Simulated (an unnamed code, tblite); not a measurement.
# The cluster B2N3−: spin-state energies by level

Aim: set other spin states of the cluster B2N3− against its singlet, on many levels of theory.

Method: as each input shows; program: unnamed code, Gaussian basis.

Levels to be run: triplet, relaxed (GFN1-xTB, GFN2-xTB, PBE0-D4/def2-TZVPD, PBE-D4/def2-TZVPD, r2SCAN-D4/def2-TZVPD, ωB97X-V/def2-TZVPD, CAM-B3LYP-D4/def2-TZVPD, HSE06-D4/def2-TZVPD, B2PLYP/def2-TZVPD, B3LYP-D4/def2-TZVPD, HF/6-31G, B3LYP-D4/6-31G, CCSD(T)/def2-TZVPPD, MP2/def2-TZVPD, RPA/def2-TZVPD); quintet, relaxed (GFN1-xTB, GFN2-xTB, PBE0-D4/def2-TZVPD, PBE-D4/def2-TZVPD, r2SCAN-D4/def2-TZVPD, ωB97X-V/def2-TZVPD, CAM-B3LYP-D4/def2-TZVPD, HSE06-D4/def2-TZVPD, B2PLYP/def2-TZVPD, B3LYP-D4/def2-TZVPD, HF/6-31G, B3LYP-D4/6-31G, CCSD(T)/def2-TZVPPD, MP2/def2-TZVPD, RPA/def2-TZVPD); broken-symmetry singlet, at the geometry of the singlet (PBE0-D4/def2-TZVPD, PBE-D4/def2-TZVPD, r2SCAN-D4/def2-TZVPD); the singlet's energies come from earlier runs.

2 further runs of the same task are left out: 1 that didn't finish, 1 set aside as unsound or not needed. Runs told in other sessions of the task aren't counted.

**1. The geometry**

The geometry is that of the singlet, from an earlier relaxation (r2SCAN-D4/def2-SVPD). At that level it is the lowest of the isomers that a small search found.

5 atoms, charge -1, spin multiplicity 1.

Atoms are counted from 1 here; the program's logs count them from 0.

Bond lengths: B1–N3 1.316 Å, B1–N5 1.337 Å, B2–N4 1.316 Å, B2–N5 1.337 Å. Angles: N3–B1–N5 179.8°, N4–B2–N5 179.8°, B1–N5–B2 179.0°.

The ion is computed in the gas phase, without counter-ions or solvent.

**2. Relaxing the triplet**

Contents of in.yaml:

```yaml
crystal:
  periodic: [false, false, false]
  atoms:
    - {symbol: B, position_ang: [-0.664379, 1.110601, -0.333706]}
    - {symbol: B, position_ang: [0.664029, -1.111256, 0.332226]}
    - {symbol: N, position_ang: [-1.315535, 2.208063, -0.655225]}
    - {symbol: N, position_ang: [1.319530, -2.201902, 0.667783]}
    - {symbol: N, position_ang: [-0.003655, -0.005507, -0.011087]}
basis:
  gaussian: {orbitals: def2-SVPD}
total_charge: -1
magnetization: {spin_polarized: true, initial_magnetization: 2}
hamiltonian: {xc: r2scan, dispersion: d4}
scf: {omitted_lower_state_checks: [starts]}
output: {orbitals: {seedname: orbitals}}
relax: {f_tol: 0.02, max_steps: 100}
```

The run is started by

```console
$ dft run in.yaml --threads 4 --pin off --events-out ev --progress --plain --max-ram 3916MiB
```

The program printed, cut to the lines that bear on the results:

```text
Functional definition: r2SCAN
  name "r2SCAN"
  cite "Furness, Kaplan, Ning, Perdew & Sun, J. Phys. Chem. Lett. 11, 8208 (2020) doi:10.1021/acs.jpclett.0c02405"
  cite "Furness, Kaplan, Ning, Perdew & Sun, J. Phys. Chem. Lett. 11, 9248 (2020) doi:10.1021/acs.jpclett.0c03077"
  parent r2scan
[...]
843 factors; their error is unknown
[...]
mean field -5815.06386289 eV, -213.6996553692 hartree, gradient 8.4e-6 eV, S^2 2.089340; 0 other end points of the search recorded, 0 dependent functions left out
[...]
reference -5815.06388548 eV, -213.6996561995 hartree; 17, 15 occupied and 83, 85 virtual orbitals, 843 factors
[...]
reference -5815.06606831 eV, -213.6997364170 hartree; 17, 15 occupied and 83, 85 virtual orbitals, 843 factors
Total energy: -5815.09399405 eV, -213.7007626690 hartree
Atom 0 at    -0.662256     1.108117    -0.332580 Å, force    -0.000177    -0.000551    -0.000053 eV/Å
Atom 1 at     0.662151    -1.108264     0.332292 Å, force    -0.000020     0.000226    -0.000785 eV/Å
Atom 2 at    -1.318414     2.206645    -0.661314 Å, force    -0.000403     0.000664    -0.000585 eV/Å
Atom 3 at     1.318723    -2.206174     0.662257 Å, force     0.000238    -0.000932     0.000144 eV/Å
Atom 4 at    -0.000214    -0.000326    -0.000665 Å, force     0.000363     0.000594     0.001278 eV/Å
Dipole moment:    -0.000153    -0.000226    -0.000455 e Å
Checks for a lower state left out: starts
```

It took 16 s on 4 threads of Arm Neoverse V2, shared host.

Along the way:

```tsv
step	energy from step 1 (eV)	largest force component (eV/Å)
1	0.0000	0.3710
2	-0.0018	0.1314
3	-0.0022	0.0013
```

Distances of close pairs at the start and the end, largest changes first:

```tsv
bond	before (Å)	after (Å)	change (Å)
B2–N4	1.316	1.321	+0.005
B1–N3	1.316	1.321	+0.005
B2–N5	1.337	1.333	-0.003
B1–N5	1.337	1.333	-0.003
```

**3. Triplet, first pass, PBE0-D4/def2-SVP**

start.molden holds the orbitals of an earlier run on this state, given as this run's starting guess.

Contents of in.yaml:

```yaml
crystal:
  periodic: [false, false, false]
  atoms:
    - {symbol: B, position_ang: [-0.662256, 1.108117, -0.332580]}
    - {symbol: B, position_ang: [0.662151, -1.108264, 0.332292]}
    - {symbol: N, position_ang: [-1.318414, 2.206645, -0.661314]}
    - {symbol: N, position_ang: [1.318723, -2.206174, 0.662257]}
    - {symbol: N, position_ang: [-0.000214, -0.000326, -0.000665]}
basis:
  gaussian: {orbitals: def2-SVP, initial_orbitals: start.molden}
total_charge: -1
magnetization: {spin_polarized: true, initial_magnetization: 2}
hamiltonian: {xc: pbe0, dispersion: d4}
output: {orbitals: {seedname: orbitals}}
```

Same command.

The program printed, cut to the lines that bear on the results:

```text
Functional definition: PBE0
  name "PBE0"
  cite "Adamo & Barone, J. Chem. Phys. 110, 6158 (1999) doi:10.1063/1.478522"
  cite "Perdew, Burke & Ernzerhof, Phys. Rev. Lett. 77, 3865 (1996) doi:10.1103/PhysRevLett.77.3865"
  parent pbe
[...]
712 factors; integrals over basis functions are off by at most 9.3e-4 eV
[...]
mean field -5810.43070469 eV, -213.5293899459 hartree, gradient 2.6e-6 eV, S^2 2.085747; 7 other end points of the search recorded, 0 dependent functions left out
reference -5810.43072675 eV, -213.5293907567 hartree; 17, 15 occupied and 53, 55 virtual orbitals, 712 factors
Total energy: -5810.52668275 eV, -213.5329170746 hartree
```

Wall time 5.5 s (4 threads of Arm Neoverse V2, shared host).

HOMO -1.67 eV, LUMO 1.33 eV (over both spins); ⟨S²⟩ 2.086 (pure: 2.00); the next solution that the search met lies 0.023 eV higher.

**4. Triplet, GFN1-xTB**

Tight binding, by tblite at 300 K electronic temperature and without a spin-polarisation term:

```python
tblite.interface.Calculator('GFN1-xTB', numbers, positions, charge=-1, uhf=2).singlepoint()
```

Energy -340.7790 eV.

**5. Triplet, GFN2-xTB**

Tight binding, by tblite at 300 K electronic temperature and without a spin-polarisation term:

```python
tblite.interface.Calculator('GFN2-xTB', numbers, positions, charge=-1, uhf=2).singlepoint()
```

Energy -308.0582 eV.

**6. Triplet, PBE0-D4/def2-TZVPD**

Changes to in.yaml since step 3:

```diff
@@ -9,3 +9,3 @@
 basis:
-  gaussian: {orbitals: def2-SVP, initial_orbitals: start.molden}
+  gaussian: {orbitals: def2-TZVPD, initial_orbitals: start.molden}
 total_charge: -1
@@ -13,2 +13,3 @@
 hamiltonian: {xc: pbe0, dispersion: d4}
+scf: {omitted_lower_state_checks: [starts]}
 output: {orbitals: {seedname: orbitals}}
```

Same command.

The program printed, cut to the lines that bear on the results:

```text
Functional definition: PBE0
  name "PBE0"
  cite "Adamo & Barone, J. Chem. Phys. 110, 6158 (1999) doi:10.1063/1.478522"
  cite "Perdew, Burke & Ernzerhof, Phys. Rev. Lett. 77, 3865 (1996) doi:10.1103/PhysRevLett.77.3865"
  parent pbe
[...]
867 factors; their error is unknown
[...]
mean field -5817.17096595 eV, -213.7770899787 hartree, gradient 7.4e-6 eV, S^2 2.061782; 0 other end points of the search recorded, 0 dependent functions left out
reference -5817.17100519 eV, -213.7770914208 hartree; 17, 15 occupied and 168, 170 virtual orbitals, 867 factors
Total energy: -5817.26696119 eV, -213.7806177387 hartree
Checks for a lower state left out: starts
```

It took 9.5 s on 4 threads of Arm Neoverse V2, shared host.

From the report: HOMO -2.17 eV, LUMO 0.86 eV (over both spins); ⟨S²⟩ 2.062 (pure: 2.00).

**7. Triplet, PBE-D4/def2-TZVPD**

Changes to in.yaml since step 6:

```diff
@@ -12,3 +12,3 @@
 magnetization: {spin_polarized: true, initial_magnetization: 2}
-hamiltonian: {xc: pbe0, dispersion: d4}
+hamiltonian: {xc: pbe, dispersion: d4}
 scf: {omitted_lower_state_checks: [starts]}
```

The command is unchanged.

The program printed, cut to the lines that bear on the results:

```text
Functional definition: PBE
  name "PBE"
  cite "Perdew, Burke & Ernzerhof, Phys. Rev. Lett. 77, 3865 (1996) doi:10.1103/PhysRevLett.77.3865"
  parent pbe
[...]
867 factors; their error is unknown
[...]
mean field -5817.65691963 eV, -213.7949484471 hartree, gradient 2.9e-5 eV, S^2 2.034269; 0 other end points of the search recorded, 0 dependent functions left out
reference -5817.65697277 eV, -213.7949503996 hartree; 17, 15 occupied and 168, 170 virtual orbitals, 867 factors
Total energy: -5817.77119685 eV, -213.7991480574 hartree
Checks for a lower state left out: starts
```

Wall time 2 s (4 threads of Arm Neoverse V2, shared host).

Report: HOMO -1.45 eV, LUMO -0.19 eV (over both spins); ⟨S²⟩ 2.034 (pure: 2.00).

**8. Triplet, r2SCAN-D4/def2-TZVPD**

Changes to in.yaml since step 7:

```diff
@@ -12,3 +12,3 @@
 magnetization: {spin_polarized: true, initial_magnetization: 2}
-hamiltonian: {xc: pbe, dispersion: d4}
+hamiltonian: {xc: r2scan, dispersion: d4}
 scf: {omitted_lower_state_checks: [starts]}
```

Launched as before.

The program printed, cut to the lines that bear on the results:

```text
Functional definition: r2SCAN
  name "r2SCAN"
  cite "Furness, Kaplan, Ning, Perdew & Sun, J. Phys. Chem. Lett. 11, 8208 (2020) doi:10.1021/acs.jpclett.0c02405"
  cite "Furness, Kaplan, Ning, Perdew & Sun, J. Phys. Chem. Lett. 11, 9248 (2020) doi:10.1021/acs.jpclett.0c03077"
  parent r2scan
[...]
867 factors; their error is unknown
[...]
mean field -5821.38245252 eV, -213.9318592555 hartree, gradient 9.0e-6 eV, S^2 2.091027; 0 other end points of the search recorded, 0 dependent functions left out
reference -5821.38247709 eV, -213.9318601582 hartree; 17, 15 occupied and 168, 170 virtual orbitals, 867 factors
Total energy: -5821.41040283 eV, -213.9328864102 hartree
Checks for a lower state left out: starts
```

Wall time 8.5 s (4 threads of Arm Neoverse V2, shared host).

From the report: HOMO -1.43 eV, LUMO 0.04 eV (over both spins); ⟨S²⟩ 2.091 (pure: 2.00).

**9. Triplet, ωB97X-V/def2-TZVPD**

Changes to in.yaml since step 8:

```diff
@@ -12,3 +12,3 @@
 magnetization: {spin_polarized: true, initial_magnetization: 2}
-hamiltonian: {xc: r2scan, dispersion: d4}
+hamiltonian: {xc: {name: wB97X-V}}
 scf: {omitted_lower_state_checks: [starts]}
```

Launched as before.

The program printed, cut to the lines that bear on the results:

```text
Functional definition: wB97X-V
  name "wB97X-V"
  cite "Mardirossian & Head-Gordon, Phys. Chem. Chem. Phys. 16, 9904 (2014) doi:10.1039/C3CP54374A"
  cite "Becke, J. Chem. Phys. 107, 8554 (1997) doi:10.1063/1.475007"
  cite "Vydrov & Van Voorhis, J. Chem. Phys. 133, 244103 (2010) doi:10.1063/1.3521275"
[...]
      + integral(e_c_pw_opposite_spin*poly(b97_u_opposite, cos0, cos1)) + vv10(b, c)
[...]
867 factors; their error is unknown
237 factors; integrals over basis functions are off by at most 2.2e-5 eV
[...]
mean field -5822.11397009 eV, -213.9587420300 hartree, gradient 1.5e-7 eV, S^2 2.033696; 0 other end points of the search recorded, 0 dependent functions left out
reference -5822.11396776 eV, -213.9587419448 hartree; 17, 15 occupied and 168, 170 virtual orbitals, 867 factors
Total energy: -5822.11396776 eV, -213.9587419448 hartree
Checks for a lower state left out: starts
```

It took 1.9 min on 4 threads of Arm Neoverse V2, shared host; peak memory 0.68 GiB.

From the report: HOMO -4.55 eV, LUMO 3.04 eV (over both spins); ⟨S²⟩ 2.034 (pure: 2.00).

**10. Triplet, CAM-B3LYP-D4/def2-TZVPD**

Changes to in.yaml since step 9:

```diff
@@ -12,3 +12,3 @@
 magnetization: {spin_polarized: true, initial_magnetization: 2}
-hamiltonian: {xc: {name: wB97X-V}}
+hamiltonian: {xc: {name: CAM-B3LYP}, dispersion: d4}
 scf: {omitted_lower_state_checks: [starts]}
```

The command is unchanged.

The program printed, cut to the lines that bear on the results:

```text
Functional definition: CAM-B3LYP
  name "CAM-B3LYP"
  cite "Yanai, Tew & Handy, Chem. Phys. Lett. 393, 51 (2004) doi:10.1016/j.cplett.2004.06.011"
  cite "Iikura, Tsuneda, Yanai & Hirao, J. Chem. Phys. 115, 3540 (2001) doi:10.1063/1.1383587"
  cite "Becke, Phys. Rev. A 38, 3098 (1988) doi:10.1103/PhysRevA.38.3098"
  cite "Lee, Yang & Parr, Phys. Rev. B 37, 785 (1988) doi:10.1103/PhysRevB.37.785"
[...]
867 factors; their error is unknown
262 factors; integrals over basis functions are off by at most 3.6e-5 eV
[...]
mean field -5821.57748067 eV, -213.9390264075 hartree, gradient 3.4e-6 eV, S^2 2.041730; 0 other end points of the search recorded, 0 dependent functions left out
reference -5821.57760685 eV, -213.9390310446 hartree; 17, 15 occupied and 168, 170 virtual orbitals, 867 factors
Total energy: -5821.67457717 eV, -213.9425946382 hartree
Checks for a lower state left out: starts
```

It took 13 s on 4 threads of Arm Neoverse V2, shared host; peak memory 0.57 GiB.

Report: HOMO -3.55 eV, LUMO 1.98 eV (over both spins); ⟨S²⟩ 2.042 (pure: 2.00).

**11. Triplet, HSE06-D4/def2-TZVPD**

Changes to in.yaml since step 10:

```diff
@@ -12,3 +12,3 @@
 magnetization: {spin_polarized: true, initial_magnetization: 2}
-hamiltonian: {xc: {name: CAM-B3LYP}, dispersion: d4}
+hamiltonian: {xc: hse06, dispersion: d4}
 scf: {omitted_lower_state_checks: [starts]}
```

Same command.

The program printed, cut to the lines that bear on the results:

```text
Functional definition: HSE06
  name "HSE06"
  cite "Heyd, Scuseria & Ernzerhof, J. Chem. Phys. 118, 8207 (2003) doi:10.1063/1.1564060"
  cite "Krukau, Vydrov, Izmaylov & Scuseria, J. Chem. Phys. 125, 224106 (2006) doi:10.1063/1.2404663"
  cite "Heyd & Scuseria, J. Chem. Phys. 120, 7274 (2004) doi:10.1063/1.1668634"
  cite "Ernzerhof & Perdew, J. Chem. Phys. 109, 3313 (1998) doi:10.1063/1.476928"
[...]
867 factors; their error is unknown
72 factors; integrals over basis functions are off by at most 3.0e-5 eV
[...]
mean field -5816.89864786 eV, -213.7670824735 hartree, gradient 5.3e-6 eV, S^2 2.065951; 0 other end points of the search recorded, 0 dependent functions left out
reference -5816.89869940 eV, -213.7670843674 hartree; 17, 15 occupied and 168, 170 virtual orbitals, 867 factors
Total energy: -5816.98784017 eV, -213.7703602304 hartree
Checks for a lower state left out: starts
```

Wall time 11 s (4 threads of Arm Neoverse V2, shared host).

HOMO -1.77 eV, LUMO 0.47 eV (over both spins); ⟨S²⟩ 2.066 (pure: 2.00).

**12. Triplet, B2PLYP/def2-TZVPD**

Changes to in.yaml since step 11:

```diff
@@ -12,4 +12,3 @@
 magnetization: {spin_polarized: true, initial_magnetization: 2}
-hamiltonian: {xc: hse06, dispersion: d4}
+hamiltonian: {xc: {name: B2PLYP}}
 scf: {omitted_lower_state_checks: [starts]}
-output: {orbitals: {seedname: orbitals}}
```

Same command.

The program printed, cut to the lines that bear on the results:

```text
Functional definition: B2PLYP
  name "B2PLYP"
  cite "Grimme, J. Chem. Phys. 124, 034108 (2006) doi:10.1063/1.2148954"
  cite "Becke, Phys. Rev. A 38, 3098 (1988) doi:10.1103/PhysRevA.38.3098"
  cite "Lee, Yang & Parr, Phys. Rev. B 37, 785 (1988) doi:10.1103/PhysRevB.37.785"
[...]
1179 factors; integrals over basis functions are off by at most 8.2e-4 eV
[...]
mean field -5813.32123450 eV, -213.6356149572 hartree, gradient 9.8e-10 eV, S^2 2.049202; 0 other end points of the search recorded, 0 dependent functions left out
5 core orbitals not correlated: weight in the atoms' cores, before any rotation towards them, 1.000 or more for the frozen orbitals, at most 0.000 for the correlated occupied ones
reference -5813.32139553 eV, -213.6356208750 hartree; 12, 10 occupied and 168, 170 virtual orbitals, 1179 factors
second order -23.79259753 eV of doubles, -0.00000000 eV of singles
Total energy: -5819.74539687 eV, -213.8716985697 hartree
Checks for a lower state left out: starts
```

Run time: 29 s. Hardware: 4 threads of Arm Neoverse V2, shared host.

Report: ⟨S²⟩ 2.049 (pure: 2.00).

**13. Triplet, B3LYP-D4/def2-TZVPD**

Changes to in.yaml since step 12:

```diff
@@ -12,3 +12,4 @@
 magnetization: {spin_polarized: true, initial_magnetization: 2}
-hamiltonian: {xc: {name: B2PLYP}}
+hamiltonian: {xc: {name: B3LYP}, dispersion: d4}
 scf: {omitted_lower_state_checks: [starts]}
+output: {orbitals: {seedname: orbitals}}
```

Same command.

The program printed, cut to the lines that bear on the results:

```text
Functional definition: B3LYP
  name "B3LYP"
  cite "Stephens, Devlin, Chabalowski & Frisch, J. Phys. Chem. 98, 11623 (1994) doi:10.1021/j100096a001"
  cite "Becke, Phys. Rev. A 38, 3098 (1988) doi:10.1103/PhysRevA.38.3098"
  cite "Lee, Yang & Parr, Phys. Rev. B 37, 785 (1988) doi:10.1103/PhysRevB.37.785"
  cite "Vosko, Wilk & Nusair, Can. J. Phys. 58, 1200 (1980) doi:10.1139/p80-159"
[...]
867 factors; their error is unknown
[...]
mean field -5824.80421785 eV, -214.0576068119 hartree, gradient 2.4e-6 eV, S^2 2.065228; 0 other end points of the search recorded, 0 dependent functions left out
reference -5824.80447615 eV, -214.0576163043 hartree; 17, 15 occupied and 168, 170 virtual orbitals, 867 factors
Total energy: -5824.98926755 eV, -214.0644072629 hartree
Checks for a lower state left out: starts
```

Run time: 12 s. Hardware: 4 threads of Arm Neoverse V2, shared host.

HOMO -1.98 eV, LUMO 0.46 eV (over both spins); ⟨S²⟩ 2.065 (pure: 2.00).

**14. Triplet, HF/6-31G**

Changes to in.yaml since step 13:

```diff
@@ -9,6 +9,6 @@
 basis:
-  gaussian: {orbitals: def2-TZVPD, initial_orbitals: start.molden}
+  gaussian: {orbitals: 6-31G}
 total_charge: -1
 magnetization: {spin_polarized: true, initial_magnetization: 2}
-hamiltonian: {xc: {name: B3LYP}, dispersion: d4}
+hamiltonian: {xc: hf}
 scf: {omitted_lower_state_checks: [starts]}
```

The command is unchanged.

The program printed, cut to the lines that bear on the results:

```text
Functional definition: HF
  name "HF"
  cite "Fock, Z. Phys. 61, 126 (1930) doi:10.1007/BF01340294"
  parent pbe
[...]
648 factors; integrals over basis functions are off by at most 9.2e-5 eV
[...]
mean field -5786.42623951 eV, -212.6472421213 hartree, gradient 9.5e-6 eV, S^2 2.127596; 3 other end points of the search recorded, 0 dependent functions left out
reference -5786.42623951 eV, -212.6472421213 hartree; 17, 15 occupied and 28, 30 virtual orbitals, 648 factors
Total energy: -5786.42623951 eV, -212.6472421213 hartree
Checks for a lower state left out: starts
```

Wall time 0.6 s (4 threads of Arm Neoverse V2, shared host).

From the report: HOMO -3.89 eV, LUMO 6.19 eV (over both spins); ⟨S²⟩ 2.128 (pure: 2.00); the next solution that the search met lies 0.294 eV higher.

**15. Triplet, B3LYP-D4/6-31G**

Changes to in.yaml since step 14:

```diff
@@ -12,3 +12,3 @@
 magnetization: {spin_polarized: true, initial_magnetization: 2}
-hamiltonian: {xc: hf}
+hamiltonian: {xc: {name: B3LYP}, dispersion: d4}
 scf: {omitted_lower_state_checks: [starts]}
```

The command is unchanged.

The program printed, cut to the lines that bear on the results:

```text
Functional definition: B3LYP
  name "B3LYP"
  cite "Stephens, Devlin, Chabalowski & Frisch, J. Phys. Chem. 98, 11623 (1994) doi:10.1021/j100096a001"
  cite "Becke, Phys. Rev. A 38, 3098 (1988) doi:10.1103/PhysRevA.38.3098"
  cite "Lee, Yang & Parr, Phys. Rev. B 37, 785 (1988) doi:10.1103/PhysRevB.37.785"
  cite "Vosko, Wilk & Nusair, Can. J. Phys. 58, 1200 (1980) doi:10.1139/p80-159"
[...]
648 factors; integrals over basis functions are off by at most 9.2e-5 eV
[...]
mean field -5820.66314727 eV, -213.9054252751 hartree, gradient 8.7e-6 eV, S^2 2.096850; 0 other end points of the search recorded, 0 dependent functions left out
reference -5820.66335312 eV, -213.9054328398 hartree; 17, 15 occupied and 28, 30 virtual orbitals, 648 factors
Total energy: -5820.84814452 eV, -213.9122237984 hartree
Checks for a lower state left out: starts
```

Run time: 0.7 s. Hardware: 4 threads of Arm Neoverse V2, shared host.

HOMO -1.29 eV, LUMO 1.20 eV (over both spins); ⟨S²⟩ 2.097 (pure: 2.00).

**16. Triplet, CCSD(T)/def2-TZVPPD**

Changes to in.yaml since step 15:

```diff
@@ -9,7 +9,7 @@
 basis:
-  gaussian: {orbitals: 6-31G}
+  gaussian: {orbitals: "def2-TZVPPD.json", initial_orbitals: start.molden}
 total_charge: -1
 magnetization: {spin_polarized: true, initial_magnetization: 2}
-hamiltonian: {xc: {name: B3LYP}, dispersion: d4}
-scf: {omitted_lower_state_checks: [starts]}
+correlation: {method: ccsd_t}
+scf: {omitted_lower_state_checks: [starts, cluster_reference]}
 output: {orbitals: {seedname: orbitals}}
```

Same command.

The program printed, cut to the lines that bear on the results:

```text
Functional definition: HF
  name "HF"
  cite "Fock, Z. Phys. 61, 126 (1930) doi:10.1007/BF01340294"
  parent pbe
[...]
1179 factors; integrals over basis functions are off by at most 8.2e-4 eV
[...]
mean field -5791.12575591 eV, -212.8199461637 hartree, gradient 4.5e-9 eV, S^2 2.059537; 0 other end points of the search recorded, 0 dependent functions left out
[...]
reference -5791.12575591 eV, -212.8199461637 hartree; 12, 10 occupied and 168, 170 virtual orbitals, 1179 factors
second order -18.80009667 eV of doubles, -0.00000000 eV of singles
cycle   1  -18.82665985 eV  change   -2.7e-2 eV  update   1.3e-1
[...]
cycle  15  -19.58549933 eV  change    2.2e-5 eV  update   1.3e-5
perturbative correction -1.07345098 eV, -0.0394485957 hartree
Total energy: -5811.78470621 eV, -213.5791485842 hartree
Checks for a lower state left out: starts, cluster_reference
```

It took 8.7 min on 4 threads of Arm Neoverse V2, shared host; peak memory 2.3 GiB.

From the report: Hartree-Fock HOMO -4.73 eV, LUMO 4.20 eV (over both spins); ⟨S²⟩ 2.060 (pure: 2.00); T1 0.037.

(Part 1 of 3 ends here.)
